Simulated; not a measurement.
# AlB3O6: a trial structure relaxed, part 3 of 3

The task: take a trial cell of AlB3O6 to zero force and stress.

DFT PBE, scalar-relativistic, plane waves, PAW. Earlier steps stand in the parts before.

## (6) Variant: pseudopotentials.kind paw, pseudopotentials.source jth, chi_scale 0.1, ecutwfc left out

input.yaml reads:

```yaml
crystal:
  lattice:
    - [0.0, 3.4455167772, 3.4455167772]
    - [3.4455167772, 0.0, 3.4455167772]
    - [3.4455167772, 3.4455167772, 0.0]
  atoms:
    - { symbol: Al, position: [0.0, 0.0, 0.0] }
    - { symbol: B, position: [0.75, 0.75, 0.75] }
    - { symbol: B, position: [0.25, 0.25, 0.25] }
    - { symbol: B, position: [0.5, 0.5, 0.5] }
    - { symbol: O, position: [0.7349575294, 0.2650424706, 0.2650424706] }
    - { symbol: O, position: [0.2650424706, 0.2650424706, 0.7349575294] }
    - { symbol: O, position: [0.2650424706, 0.7349575294, 0.7349575294] }
    - { symbol: O, position: [0.2650424706, 0.7349575294, 0.2650424706] }
    - { symbol: O, position: [0.7349575294, 0.2650424706, 0.7349575294] }
    - { symbol: O, position: [0.7349575294, 0.7349575294, 0.2650424706] }
kpoints:
  mp_grid: { grid: [10, 10, 10] }
hamiltonian:
  xc: pbe
  pseudopotentials: { kind: paw, source: jth }
scf:
  occupations: { method: gaussian, width: 0.1 }
  initial_density: { chi_scale: 0.1 }
output:
  forces: true
  eigenvalues: true
  stress: true
```

Launch:

```bash
$ dft run input.yaml --threads 1 --pin off --max-ram 2048MiB --backend cpu --events-out ev --progress --plain --runs-dir out
```

The log of the run, shortened:

```text
Warning: <dir> the checks of this Al dataset prove no rule for summing its radial tables, as where they were carried onto another mesh than they were made on, and Gregory's rule is taken, under which a leading mesh point left out moves its sums only by what lay on the interval it spanned. [...]
Warning: <dir> the checks of this B dataset prove no rule for summing its radial tables, as where they were carried onto another mesh than they were made on, and Gregory's rule is taken, under which a leading mesh point left out moves its sums only by what lay on the interval it spanned. [...]
Warning: <dir> the checks of this O dataset prove no rule for summing its radial tables, as where they were carried onto another mesh than they were made on, and Gregory's rule is taken, under which a leading mesh point left out moves its sums only by what lay on the interval it spanned. [...]
Warning: RAYON_NUM_THREADS=1 ignored (pool sized by the plan → 1); use --threads N
[...]
SCF converged after 8 iterations
Free energy (F): -4394.563932 eV
[...]
E sigma→0 (E₀):  -4394.548111 eV
Entropy (-TS):   -0.031643 eV (-3.164 meV/atom)
Fermi energy:    6.950842 eV
[...]
--- Forces (eV/Å), atoms counted from 1 ---
  atom   1  Al    -0.00000000    -0.00000000    -0.00000000
  atom   2  B     -0.00000000     0.00000000    -0.00000000
  atom   3  B     -0.00000000    -0.00000000    -0.00000000
  atom   4  B      0.00000000    -0.00000000     0.00000000
  atom   5  O      0.03965023    -0.00000000     0.00000000
  atom   6  O      0.00000000    -0.00000000     0.03965023
  atom   7  O     -0.03965023     0.00000000     0.00000000
  atom   8  O      0.00000000     0.03965023    -0.00000000
[...]
--- Stress (GPa, compression-positive) ---
       -0.031530      -0.000000       0.000000
       -0.000000      -0.031530       0.000000
       -0.000000      -0.000000      -0.031530
  P = ⅓ Tr σ = -0.0315 GPa (-0.315 kbar)
--- Band table (eV; the first three rows and the last of 47) ---
[...]
```

Wall time 38 s (1 thread of Arm Neoverse V1, shared host); peak memory 0.86 GiB.

| run | ending | energy change | pressure (GPa) | gap (eV) | force (eV/Å) | cycles | time |
| --- | --- | --- | --- | --- | --- | --- | --- |
| step 5 | converged | - | 0.0 | 0.00 | 0.00 | - | 38 s |
| variant | converged | not comparable | 0.0 | 0.00 | 0.04 | 8 | 38 s |

Total energies don't compare across a change of potentials; the largest force goes from 0.00 to 0.04 eV/Å. The cutoff changed too.

## (7) What came out

The summary covers parts 1 to 3. Changes of volume or cell count from the first structure of part 1.

| quantity | value |
| --- | --- |
| symmetry at the end (tolerance 0.05 Å) | space group Fm-3m (No. 225) |
| conventional cell | a = 6.891 Å, b = 6.891 Å, c = 6.891 Å, α = 90.00°, β = 90.00°, γ = 90.00° |
| volume | 8.18 Å³/atom |
| energy over the elements (uncorrected; H, N, O, F and Cl as molecules) | +0.05 eV/atom |
| gap on the mesh | none (metal) |

What this shows: The space group Fm-3m (No. 225) is kept, and the volume per atom shrinks by 21.6 % from the first guess. With a positive formation energy it can't be a ground state. No finished test with a distortion of lower symmetry is shown, so the end may be a saddle point. Some metallic runs here have no spin polarisation while others do, so their energies compare only roughly. Other magnetic orders were not searched.
